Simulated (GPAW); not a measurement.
Runs of GPAW 26.7.0 on VGe3. It takes space group Pm-3n (No. 223, cubic). The conventional cell has a = 4.768 Å, b = 4.768 Å, c = 4.768 Å, α = 90.00°, β = 90.00°, γ = 90.00°. Around Ge (site symmetry -4m2) lie 2 Ge at 2.38 Å and 4 V at 2.67 Å. V (site symmetry m-3) is surrounded by 12 Ge at 2.67 Å. 

```tsv
task	level	potentials or basis	U	cutoff (eV)	ranks	maxiter	band path	band points	convergence	pressure (GPa)	moment (μB)
band structure	PBE	GPAW PAW data sets (gpaw-data 1.2.1), pw	-	600	4	150	GXMGRX,MR	100	-	28.8	2.39
band structure	PBEsol+U	PAW data sets generated in the run's folder for this functional, pw	V d U = 2 eV	600	-	150	GXMGRX,MR	100	-	(b)	3.01
band structure	PBEsol	PAW data sets generated in the run's folder for this functional, pw	-	600	-	150	GXMGRX,MR	100	-	22.6	(a)
band structure	PBEsol+U	PAW data sets generated in the run's folder for this functional, pw	V d U = 1 eV	600	-	150	GXMGRX,MR	100	-	24.0	2.70
band structure	PBEsol+U	PAW data sets generated in the run's folder for this functional, pw	V d U = 8 eV	600	-	150	GXMGRX,MR	100	-	46.2	5.57
band structure	PBEsol+U	PAW data sets generated in the run's folder for this functional, pw	V d U = 4 eV	600	-	150	GXMGRX,MR	100	-	32.1	4.22
single point	PBE	GPAW PAW data sets (gpaw-data 1.2.1), pw	-	450	-	120	-	-	default	28.7	2.39
band structure	PBEsol+U	PAW data sets generated in the run's folder for this functional, pw	V d U = 3 eV	600	-	150	GXMGRX,MR	100	-	28.5	3.61
```

Alike in all rows: spin collinear, ferromagnetic start; cell as given; k mesh 5 × 5 × 5; smearing fermi-dirac 0.05 eV.

Task: Estimate the missing entries.

Result: (a) 2.34; (b) 25.6.

Caveats: the pressure on the cell as given is tens of GPa (some runs); the U is typed as a test and isn't derived for this compound (some runs); the cutoff is short for stress and forces, so pressures can be off by a GPa or more (some runs).

Not every run made on this cell is shown here.

Wall-clock times with 8 atoms in the input: PBE single point, 56 s on one thread; PBE band structure, 97 s on 4 MPI ranks; PBEsol+U band structure (5 runs), 4.6 to 5.1 min each on one thread; PBEsol band structure, 4.8 min on one thread. They ran on various AMD EPYC, Arm Neoverse and Intel Xeon processors. The times give a sense of scale, and aren't a controlled comparison. The hosts were shared, so the times are rough.
